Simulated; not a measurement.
# Hf3AlN4: what a guessed cell relaxes into, part 4 of 4

Where does this trial cell of Hf3AlN4 go when cell and atoms are let free?

DFT PBE, scalar-relativistic, plane waves, PAW. The steps go on from the part before.

## 5. A run with other settings

Contents of input.yaml:

```yaml
crystal:
  lattice:
    - [3.0947772135, 0.0, 0.0]
    - [-1.5473886067, 2.680155686, 0.0]
    - [0.0, 0.0, 10.7995457147]
  atoms:
    - { symbol: Hf, position: [0.6666666667, 0.3333333333, 0.5] }
    - { symbol: Hf, position: [0.3333333333, 0.6666666667, 0.7533817848] }
    - { symbol: Hf, position: [0.3333333333, 0.6666666667, 0.2466182152] }
    - { symbol: Al, position: [0.6666666667, 0.3333333333, 0.0] }
    - { symbol: "N", position: [0.0, 0.0, 0.6266764483] }
    - { symbol: "N", position: [0.0, 0.0, 0.1154195447] }
    - { symbol: "N", position: [0.0, 0.0, 0.8845804553] }
    - { symbol: "N", position: [0.0, 0.0, 0.3733235517] }
basis:
  ecutwfc: 420
kpoints:
  mp_grid: { grid: [12, 12, 4] }
hamiltonian:
  xc: pbe
  hubbard: { sites: [{ species: Hf, l: d, u_eff: 20.0 }] }
scf:
  occupations: { method: gaussian, width: 0.1 }
  max_iter: 60
output:
  forces: true
  eigenvalues: true
  stress: true
```

Run with:

```bash
$ dft run input.yaml --threads 1 --pin off --max-ram 2560MiB --backend cpu --events-out ev --progress --plain --runs-dir out
```

What it wrote, shortened:

```text
Warning: RAYON_NUM_THREADS=1 ignored (pool sized by the plan → 1); use --threads N
Hf: projections on atomic orbitals take those of the free atom [Kr 4d10] 4f14 5s2 5p6 5d2 6s2, of charge +0.00 (hamiltonian.pseudopotentials.projection_atoms); the dataset's partial waves leave at most 4.9e-5 of an orbital's norm unspanned inside its sphere
[...]
  atom   5  N      0.00000000     0.00000000    -0.24333107
  atom   6  N     -0.00000000    -0.00000000    -0.81368726
  atom   7  N     -0.00000000    -0.00000000     0.81368726
  atom   8  N      0.00000000     0.00000000     0.24333107
[...]
--- Stress (GPa, compression-positive) ---
       37.664261       0.000000       0.000000
        0.000000      37.664261       0.000000
        0.000000       0.000000      52.448569
  P = ⅓ Tr σ = 42.5924 GPa (425.924 kbar)
--- Band table (eV; the first three rows and the last of 57) ---
[...]
Occupation matrices written to <dir>
```

Wall time 73 s (1 thread of Intel Xeon Platinum 8259CL at 2.50GHz (Skylake/Cascade Lake), shared host); peak memory 0.71 GiB.

## 6. Checking the result

This run ends as converged, with warnings (filled band counts differ across k points). It gives a pressure of 43 GPa, far from the sound run.

The suspect setting: hamiltonian.hubbard.sites is [{species: Hf, l: d, u_eff: 20.0}]. The Hubbard parameter is far from any physical value.

To undo it: delete hamiltonian.hubbard.sites.

```csv
run,ending,energy change,pressure (GPa),gap (eV),force (eV/Å),cycles,time
step 4,converged,0,0.0,0.00,0.01,-,2.4 min
altered,converged,+6.97 eV/atom (U changed: no physical gain or loss),42.6,0.00,1.72,20,73 s
```

Changing the Hubbard U moves the energy by +6.97 eV/atom, and the pressure goes from 0.0 to 42.6 GPa and the largest force goes from 0.01 to 1.72 eV/Å. The U term adds an energy of its own, so the shift says nothing about which run is better.

## 7. Results

The summary covers parts 1 to 4. Changes of volume or cell count from the first structure of part 1.

```
                                                              quantity                                                                        value
                                symmetry at the end (tolerance 0.05 Å)                                                  space group P-6m2 (No. 187)
                                                     conventional cell  a = 3.095 Å, b = 3.095 Å, c = 10.800 Å, α = 90.00°, β = 90.00°, γ = 120.00°
                                                                volume                                                                11.20 Å³/atom
energy over the elements (uncorrected; H, N, O, F and Cl as molecules)                                                                -1.31 eV/atom
                                                       gap on the mesh                                                                 none (metal)
```

**Reading.** The space group P-6m2 (No. 187) is kept, and the volume per atom shrinks by 22.6 % from the first guess. It lies below the elements, which doesn't yet make it stable: competing phases were not computed in this session. No finished test with a distortion of lower symmetry is shown, so the end may be a saddle point. The runs treat Hf without spin-orbit coupling. The final runs have no spin polarisation, so no magnetic state was tried and one may lie lower.
